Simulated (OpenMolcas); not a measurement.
# I⁴⁺: CASSCF and CASPT2 terms and fine-structure levels

Aim: the low terms and levels of I⁴⁺, with their order and spacing, then second-order correlation under several settings.

Method: state-averaged CASSCF and CASPT2, spin-orbit coupling by RASSI with atomic mean-field integrals. Code: OpenMolcas 26.06.

**1. Starting point**

- Species: I⁴⁺ (iodine, Z = 53, 49 electrons)
- Basis: ANO-R1 [6s5p3d1f], 43 functions
- Scalar Hamiltonian: X2C, finite nucleus
- Inactive shells: 1s 2s 2p 3s 3p 3d 4s 4p 4d
- Active space: 3 electrons in 4 orbitals (5s 5p)
- Some configurations of this space: 5p³, 5s 5p², 5s² 5p
- Orbitals: optimised for each spin and parity, averaged over the low roots

The outer shells:

5p3
```
5p [↑ ][↑ ][↑ ]
```

5s 5p2
```
5s [↑ ]
5p [↑ ][↑ ][  ]
```

5s2 5p
```
5s [↑↓]
5p [↑ ][  ][  ]
```

The work runs as a chain of OpenMolcas steps in one folder; each step below is one input file. Labels, J, g values, rates, χT and fits are worked out afterwards by a script from the matrices that RASSI stores.

**2. Basis and integrals**

a.inp reads:

```
&GATEWAY
Coord
1

I 0.0 0.0 0.0
Basis=ANO-R1
Group=XYZ
NoMove
AngMom=0.0 0.0 0.0
AMFI
&SEWARD
```

Started as:

```sh
$ OMP_NUM_THREADS=1 MOLCAS_MEM=1689 MOLCAS_PROJECT=a pymolcas a.inp > a.log
```

The program printed:

```text
Basis set label: I.ANO-R...6S5P3D1F.

      Electronic valence basis set:
      ------------------
      Associated Effective Charge  53.000000 au
      Associated Actual Charge     53.000000 au
      Nuclear Model: Finite nucleus - Gaussian distribution
        Gaussian exponent, Xi/bohr**(-2):  1.84442E+08

      Shell  nPrim  nBasis  Cartesian Spherical Contaminant
         s      23       6        X
         p      18       5        X
         d      12       3                 X
         f       6       1                 X
                  Relativistic X2C integrals
                  Atomic mean-field integrals
```

**3. Reference wave functions, quartets of odd parity, 1 root**

a.inp reads:

```
&RASSCF
FileOrb=start.orb
Symmetry=2
Spin=4
nActEl=3 0 0
Inactive=14 9
Ras2=1 3
CIRoot=1 1 1
SDav=1
CIMx=300
Iter=120 100
PrWF=0.3
OrbListing=Nothing
MaxOrb=0
Atom
>>> COPY $Project.JobIph JOB001
```

start.orb holds the contracted functions of the basis, ordered by shell, or the orbitals of the step before.

The program printed, cut to the lines that bear on the results:

```text
[...]
      Number of active orbitals                  4
[...]
      Spin quantum number                      1.5
[...]
      Active orbitals                            1   3
[...]
      Number of CSFs                             1
      Number of root(s) required                 1
[...]
 ###    WARNING: Problems in orbital optimization.                           ###
 ###                                                                         ###
 ###                                                                         ###
[...]
      Convergence after  4 iterations
[...]
      Natural orbitals and occupation numbers for root  1
      sym 1:   0.000000
      sym 2:   1.000000   1.000000   1.000000
::    RASSCF root number  1 Total energy:  -7108.29840301
```

The warning on the orbital optimisation comes with active orbitals that are nearly full or empty in all roots, whose rotations are then almost redundant.

**4. Reference wave functions, doublets of odd parity, 11 roots**

a.inp reads:

```
&RASSCF
FileOrb=start.orb
Symmetry=2
Spin=2
nActEl=3 0 0
Inactive=14 9
Ras2=1 3
CIRoot=11 11 1
SDav=11
CIMx=300
Iter=120 100
PrWF=0.3
OrbListing=Nothing
MaxOrb=0
Atom
>>> COPY $Project.JobIph JOB002
```

The program printed, cut to the lines that bear on the results:

```text
[...]
      Number of active orbitals                  4
[...]
      Spin quantum number                      0.5
[...]
      Active orbitals                            1   3
[...]
      Number of CSFs                            11
      Number of root(s) required                11
[...]
      Convergence after  9 iterations
[...]
      Natural orbitals and occupation numbers for root  1
      sym 1:   1.960403
      sym 2:   0.019798   0.019798   1.000000
      Natural orbitals and occupation numbers for root  2
      sym 1:   1.960403
      sym 2:   1.000000   0.019798   0.019798
      Natural orbitals and occupation numbers for root  3
      sym 1:   1.960403
      sym 2:   0.019798   1.000000   0.019798
::    RASSCF root number  1 Total energy:  -7109.19119935
::    RASSCF root number  2 Total energy:  -7109.19119935
[...]
::    RASSCF root number  8 Total energy:  -7108.21341404
::    RASSCF root number  9 Total energy:  -7108.13613389
::    RASSCF root number 10 Total energy:  -7108.13613389
::    RASSCF root number 11 Total energy:  -7108.13613389
```

**5. CASSCF: quartets of even parity, 3 roots**

a.inp reads:

```
&RASSCF
FileOrb=start.orb
Symmetry=1
Spin=4
nActEl=3 0 0
Inactive=14 9
Ras2=1 3
CIRoot=3 3 1
SDav=3
CIMx=300
Iter=120 100
PrWF=0.3
OrbListing=Nothing
MaxOrb=0
Atom
>>> COPY $Project.JobIph JOB003
```

The program printed, cut to the lines that bear on the results:

```text
[...]
      Number of active orbitals                  4
[...]
      Spin quantum number                      1.5
[...]
      Active orbitals                            1   3
[...]
      Number of CSFs                             3
      Number of root(s) required                 3
[...]
      Convergence after  4 iterations
[...]
      Natural orbitals and occupation numbers for root  1
      sym 1:   1.000000
      sym 2:   1.000000   1.000000  -0.000000
      Natural orbitals and occupation numbers for root  2
      sym 1:   1.000000
      sym 2:   1.000000  -0.000000   1.000000
      Natural orbitals and occupation numbers for root  3
      sym 1:   1.000000
      sym 2:   0.000000   1.000000   1.000000
::    RASSCF root number  1 Total energy:  -7108.86858602
::    RASSCF root number  2 Total energy:  -7108.86858602
::    RASSCF root number  3 Total energy:  -7108.86858602
```

**6. Reference wave functions, doublets of even parity, 9 roots**

a.inp reads:

```
&RASSCF
FileOrb=start.orb
Symmetry=1
Spin=2
nActEl=3 0 0
Inactive=14 9
Ras2=1 3
CIRoot=9 9 1
SDav=9
CIMx=300
Iter=120 100
PrWF=0.3
OrbListing=Nothing
MaxOrb=0
Atom
>>> COPY $Project.JobIph JOB004
```

The program printed, cut to the lines that bear on the results:

```text
[...]
      Number of active orbitals                  4
[...]
      Spin quantum number                      0.5
[...]
      Active orbitals                            1   3
[...]
      Number of CSFs                             9
      Number of root(s) required                 9
[...]
      Convergence after  6 iterations
[...]
      Natural orbitals and occupation numbers for root  1
      sym 1:   1.000000
      sym 2:   0.000331   1.018014   0.981656
      Natural orbitals and occupation numbers for root  2
      sym 1:   1.000000
      sym 2:   1.156616   0.030162   0.813222
      Natural orbitals and occupation numbers for root  3
      sym 1:   1.000000
      sym 2:   0.333333   0.333333   1.333333
::    RASSCF root number  1 Total energy:  -7108.70732653
::    RASSCF root number  2 Total energy:  -7108.70732653
[...]
::    RASSCF root number  6 Total energy:  -7108.62319546
::    RASSCF root number  7 Total energy:  -7108.55640665
::    RASSCF root number  8 Total energy:  -7108.55640665
::    RASSCF root number  9 Total energy:  -7108.55640665
```

**7. State interaction with spin-orbit coupling**

a.inp reads:

```
&RASSI
NrOfJobIphs=4 1 11 3 9
1
1 2 3 4 5 6 7 8 9 10 11
1 2 3
1 2 3 4 5 6 7 8 9
IphNames
JOB001
JOB002
JOB003
JOB004
EJob
SpinOrbit
DIPRint=1.0
SOCoupling=1000.0
Subsets=2
MEES
Property=10
'ANGMOM' 1 'ANGMOM' 2 'ANGMOM' 3 'MLTPL  1' 1 'MLTPL  1' 2 'MLTPL  1' 3
'AMFI' 1 'AMFI' 2 'AMFI' 3 'MLTPL  2' 6
SOProperty=3
'ANGMOM' 1 'ANGMOM' 2 'ANGMOM' 3
```

The program printed:

```text
SPIN-FREE ENERGIES:
  (Shifted by EMIN (a.u.) =      -7109.1911993473)

 SF State       Relative EMIN(au)   Rel lowest level(eV)    D:o, cm**(-1)      L_eff

     2             0.0000000000        0.0000000000              0.0000         1.0
     3             0.0000000000        0.0000000000              0.0000         1.0
     4             0.0000000000        0.0000000000              0.0000         1.0
    13             0.3226133265        8.7787558344          70805.4409         1.0
    14             0.3226133265        8.7787558344          70805.4409         1.0
    15             0.3226133265        8.7787558344          70805.4409         1.0
    16             0.4838728199       13.1668501950         106197.8088         2.0
    17             0.4838728199       13.1668501950         106197.8088         2.0
    18             0.4838728199       13.1668501950         106197.8088         2.0
    19             0.4838728199       13.1668501950         106197.8088         2.0
    20             0.4838728199       13.1668501950         106197.8088         2.0
    21             0.5680038859       15.4561731279         124662.4435         0.0
    22             0.6347926927       17.2735891466         139320.8922         1.0
    23             0.6347926927       17.2735891466         139320.8922         1.0
    24             0.6347926927       17.2735891466         139320.8922         1.0
     1             0.8927963333       24.2942258638         195946.1461         0.0
     8             0.9777853036       26.6068935616         214599.0691         2.0
     9             0.9777853036       26.6068935616         214599.0691         2.0
     7             0.9777853036       26.6068935616         214599.0691         2.0
     5             0.9777853036       26.6068935616         214599.0691         2.0
     6             0.9777853036       26.6068935616         214599.0691         2.0
    10             1.0550654590       28.7097937203         231560.1027         1.0
    11             1.0550654590       28.7097937203         231560.1027         1.0
    12             1.0550654590       28.7097937203         231560.1027         1.0
     Dipole printing threshold changed to   1.00000000E+00

++ Dipole transition strengths (spin-free states):
   -----------------------------------------------
     for osc. strength at least  1.00000000E+00

  ( Max oscillator strength is only   0.64452736021820500      )
--
Eigenvalues of complex Hamiltonian:
   -----------------------------------
  (Shifted by EMIN (a.u.) =      -7109.1911993473)

 SO State       Relative EMIN(au)   Rel lowest level(eV)    D:o, cm**(-1)     J-value

     1            -0.0351462923        0.0000000000              0.0000         0.4
     2            -0.0351462923        0.0000000000              0.0000         0.4
     3             0.0174911200        1.4323369587          11552.5767         1.2
     4             0.0174911200        1.4323369587          11552.5767         1.3
     5             0.0174911200        1.4323369587          11552.5767         1.1
     6             0.0174911200        1.4323369587          11552.5767         1.0
     7             0.2851574581        8.7159090682          70298.5475         0.4
     8             0.2851574581        8.7159090682          70298.5475         0.4
     9             0.3092374546        9.3711591552          75583.4959         1.1
    10             0.3092374546        9.3711591552          75583.4959         1.2
    11             0.3092374546        9.3711591552          75583.4959         1.2
    12             0.3092374546        9.3711591552          75583.4959         1.3
    13             0.3366406118       10.1168370502          81597.7937         1.3
    14             0.3366406118       10.1168370502          81597.7937         2.2
    15             0.3366406118       10.1168370502          81597.7937         1.3
    16             0.3366406118       10.1168370502          81597.7937         2.3
    17             0.3366406118       10.1168370502          81597.7937         2.2
    18             0.3366406118       10.1168370502          81597.7937         2.2
    19             0.4811368005       14.0487786524         113311.0415         1.4
    20             0.4811368005       14.0487786524         113311.0415         1.4
    21             0.4811368005       14.0487786524         113311.0415         0.9
    22             0.4811368005       14.0487786524         113311.0415         0.9
    23             0.4883150681       14.2441092635         114886.4891         2.2
    24             0.4883150681       14.2441092635         114886.4891         2.3
    25             0.4883150681       14.2441092635         114886.4891         2.0
    26             0.4883150681       14.2441092635         114886.4891         2.0
    27             0.4883150681       14.2441092635         114886.4891         1.6
    28             0.4883150681       14.2441092635         114886.4891         1.6
    29             0.5597578529       16.1881664744         130566.3680         0.4
    30             0.5597578529       16.1881664744         130566.3680         0.4
    31             0.6260808678       17.9929076523         145122.5872         0.4
    32             0.6260808678       17.9929076523         145122.5872         0.4
    33             0.6504071466       18.6548594201         150461.5883         1.0
    34             0.6504071466       18.6548594201         150461.5883         1.0
    35             0.6504071466       18.6548594201         150461.5883         1.3
    36             0.6504071466       18.6548594201         150461.5883         1.3
    37             0.8846236537       25.0282152582         201866.1698         1.0
    38             0.8846236537       25.0282152582         201866.1698         1.1
    39             0.8846236537       25.0282152582         201866.1698         1.2
    40             0.8846236537       25.0282152582         201866.1698         1.3
    41             0.9634927548       27.1743528312         219175.9367         1.3
Weights of the five most important spin-orbit-free states for each spin-orbit state.

 SO State  Total energy (au)           Spin-free states, spin, and weights
 -------------------------------------------------------------------------------------------------------
    1        -0.035146       4 0.5  0.3333    2 0.5  0.3333    3 0.5  0.3333   11 0.5  0.0000   10 0.5  0.0000
    2        -0.035146       2 0.5  0.3333    3 0.5  0.3333    4 0.5  0.3333   10 0.5  0.0000   12 0.5  0.0000
    3         0.017491       4 0.5  0.6644    2 0.5  0.2001    3 0.5  0.1354    1 1.5  0.0000    5 0.5  0.0000
    4         0.017491       4 0.5  0.6640    2 0.5  0.1728    3 0.5  0.1631    1 1.5  0.0000    5 0.5  0.0000
    5         0.017491       3 0.5  0.5000    2 0.5  0.4999    1 1.5  0.0000    7 0.5  0.0000    8 0.5  0.0000
    6         0.017491       3 0.5  0.5348    2 0.5  0.4604    4 0.5  0.0048    1 1.5  0.0000    8 0.5  0.0000
    7         0.285157      13 1.5  0.3253   14 1.5  0.3253   15 1.5  0.3253   21 0.5  0.0225   23 0.5  0.0005
    8         0.285157      15 1.5  0.3253   13 1.5  0.3253   14 1.5  0.3253   21 0.5  0.0225   22 0.5  0.0005
    9         0.309237      15 1.5  0.4990   13 1.5  0.3385   14 1.5  0.1582   16 0.5  0.0009   24 0.5  0.0008
   10         0.309237      13 1.5  0.5395   15 1.5  0.3676   14 1.5  0.0885   19 0.5  0.0009   16 0.5  0.0009
   11         0.309237      14 1.5  0.5752   15 1.5  0.2965   13 1.5  0.1240   18 0.5  0.0009   20 0.5  0.0008
   12         0.309237      14 1.5  0.5057   13 1.5  0.3255   15 1.5  0.1644   20 0.5  0.0009   18 0.5  0.0007
```

Time for these steps: 11 s (1 thread, shared host).

Spin-free terms, from the roots grouped by L:

```
configuration  term   E (eV)
       5s² 5p   ²P°   0.0000
       5s 5p²    ⁴P   8.7788
       5s 5p²    ²D  13.1669
       5s 5p²    ²S  15.4562
       5s 5p²    ²P  17.2736
          5p³   ⁴S°  24.2942
          5p³   ²D°  26.6069
          5p³   ²P°  28.7098
```

Fine-structure levels, from the RASSI matrices grouped by J:

| Configuration | Term | J | E (eV) | Leading % | Second |
| --- | --- | --- | --- | --- | --- |
| 5s² 5p | ²P° | 1/2 | 0.0000 | 100 |  |
| 5s² 5p | ²P° | 3/2 | 1.4323 | 100 |  |
| 5s 5p² | ⁴P | 1/2 | 8.7159 | 98 | 2 ²S |
| 5s 5p² | ⁴P | 3/2 | 9.3712 | 100 |  |
| 5s 5p² | ⁴P | 5/2 | 10.1168 | 97 | 3 ²D |
| 5s 5p² | ²D | 3/2 | 14.0488 | 98 |  |
| 5s 5p² | ²D | 5/2 | 14.2441 | 97 | 3 ⁴P |
| 5s 5p² | ²S | 1/2 | 16.1882 | 76 | 22 ²P |
| 5s 5p² | ²P | 1/2 | 17.9929 | 78 | 22 ²S |
| 5s 5p² | ²P | 3/2 | 18.6549 | 98 |  |
| 5p³ | ⁴S° | 3/2 | 25.0282 | 94 | 5 ²P° |
| 5p³ | ²D° | 3/2 | 27.1744 | 86 | 11 ²P° |
| 5p³ | ²D° | 5/2 | 27.5633 | 100 |  |
| 5p³ | ²P° | 1/2 | 29.6475 | 100 |  |
| 5p³ | ²P° | 3/2 | 30.2891 | 84 | 13 ²D° |

Orbitals of the lowest block:

```
shell     space  energy (hartree)  mean occupation  ⟨r²⟩ (bohr²)
   1s  inactive        -1226.7337            2.000      0.000990
   2s  inactive         -194.6749            2.000        0.0161
   2p  inactive         -174.7784            6.000        0.0128
   3s  inactive          -42.2558            2.000         0.112
   3p  inactive          -35.6378            6.000         0.112
   3d  inactive          -25.6822           10.000        0.0978
   4s  inactive           -9.4817            2.000         0.619
   4p  inactive           -7.3148            6.000         0.711
   4d  inactive           -4.0263           10.000         0.958
   5s      RAS2                              0.545          4.15
   5p      RAS2                              2.455          4.81
```

The strongest lines between these levels (CASSCF energies, vacuum wavelengths; moments from the reference wave functions; branching within the model space):

```
        upper           lower  type  λ (nm)   A (s-1)  branching %
5s 5p² ²P_3/2  5s² 5p ²P°_1/2    E1   66.46  2.33e+09         13.8
5s 5p² ²P_1/2  5s² 5p ²P°_1/2    E1   68.91  5.09e+09         35.2
5s 5p² ²P_3/2  5s² 5p ²P°_3/2    E1   71.99  1.45e+10         86.2
5s 5p² ²P_1/2  5s² 5p ²P°_3/2    E1   74.87  9.39e+09         64.8
  5p³ ⁴S°_3/2   5s 5p² ⁴P_1/2    E1   76.01  2.97e+09         20.3
  5p³ ²P°_3/2   5s 5p² ²D_3/2    E1   76.34  1.69e+09         13.8
5s 5p² ²S_1/2  5s² 5p ²P°_1/2    E1   76.59  8.13e+09         90.6
  5p³ ²P°_3/2   5s 5p² ²D_5/2    E1   77.27  3.84e+09         31.4
  5p³ ⁴S°_3/2   5s 5p² ⁴P_3/2    E1   79.19  4.95e+09         33.8
  5p³ ²P°_1/2   5s 5p² ²D_3/2    E1   79.48  7.26e+09         59.0
  5p³ ⁴S°_3/2   5s 5p² ⁴P_5/2    E1   83.15  6.66e+09         45.4
  5p³ ²P°_3/2   5s 5p² ²S_1/2    E1   87.93  1.68e+09         13.7
5s 5p² ²D_3/2  5s² 5p ²P°_1/2    E1   88.25  3.04e+09         97.5
  5p³ ²D°_5/2   5s 5p² ²D_3/2    E1   91.74  7.90e+08         11.7
  5p³ ²D°_5/2   5s 5p² ²D_5/2    E1   93.09  4.37e+09         64.5
  5p³ ²D°_3/2   5s 5p² ²D_3/2    E1   94.46  2.72e+09         39.2
  5p³ ²D°_3/2   5s 5p² ²D_5/2    E1   95.89  1.59e+09         22.9
5s 5p² ²D_5/2  5s² 5p ²P°_3/2    E1   96.77  2.19e+09        100.0
  5p³ ²P°_1/2   5s 5p² ²P_1/2    E1   106.4  4.14e+09         33.6
  5p³ ²P°_3/2   5s 5p² ²P_3/2    E1   106.6  4.77e+09         39.0
  5p³ ²D°_3/2   5s 5p² ²S_1/2    E1   112.9  1.17e+09         16.9
  5p³ ²D°_5/2   5s 5p² ²P_3/2    E1   139.2  1.31e+09         19.4
```

(Continued in part 2 of 3.)

Cost: 3 timed runs behind this took 2.2 to 11 s of wall time each, on one thread (processor not recorded).
